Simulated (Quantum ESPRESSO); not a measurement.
## CoIr under changes of volume

One of the cells (12.649 Å³/atom); the others are scaled copies at fixed shape and fractional positions:

```
Ir Co
1.0
     1.32421    0.76453    4.16478
    -1.32421    0.76453    4.16478
     0.00000   -1.52907    4.16478
Ir Co
1 1
Direct
  0.50000 0.50000 0.50000
  0.00000 0.00000 0.00000
```

The cell comes from a database or a generator and needn't be the stable form of this composition.

| Quantity | Value |
| --- | --- |
| Program | Quantum ESPRESSO 7.5 |
| Functional | PBEsol |
| Potentials or basis | GBRV 1.5 PBEsol |
| Cutoff | 762 eV |
| Density cutoff | 6095 eV |
| k mesh | 12 × 12 × 12 |
| Occupations | fermi-dirac, width 0.05 eV |
| Spin | collinear spin, ferromagnetic start |
| Starting moments | [0.6, 2.0] μB |

| volume (Å³/atom) | energy over the lowest point (meV/atom) | pressure (GPa) | moment (μB per cell) |
| --- | --- | --- | --- |
| 11.890 | 26.30 | 14.9 | 1.46 |
| 12.143 | 7.83 | 7.7 | 1.57 |
| 12.396 | 0.00 | 1.4 | 1.68 |
| 12.649 | 1.45 | -4.2 | 1.78 |
| 12.902 | 11.27 | -9.2 | 1.86 |
| 13.155 | 28.72 | -13.8 | 1.94 |
| 13.408 | ? | ? | ? |

What does the run at 13.408 Å³/atom give?

Energy over the lowest point 53.02 meV/atom; pressure -17.8 GPa; moment 2.01 μB per cell.

Worked out: A Birch-Murnaghan fit of order 3 (a polynomial in V^(-2/3)) to the other rows has its minimum at 12.48 Å³/atom with B0 = V·E''(V) = 282 GPa and B' = 4.5 at fixed shape and positions, which overstates the stiffness. It gives 52.83 meV/atom at 13.408 Å³/atom, against the run's 53.02, and -dE/dV = -17.3 GPa, against -17.8. A parabola through the other rows of the moment, of slope 0.247 μB per Å³/atom there, extrapolates to 2.01 μB, against the run's 2.01.

Energies are extrapolated to zero smearing.

Run times: 7 timed runs behind this (PBEsol single point; inputs of 2 atoms) took 4.4 to 7 min of wall time each (median 4.8 min), on 2 MPI ranks of Arm Neoverse V2. Launch command: `OMP_NUM_THREADS=1 mpirun -n 2 pw.x -nk 2 -in pw.in > pw.out`. The hosts were shared, so the times are rough.
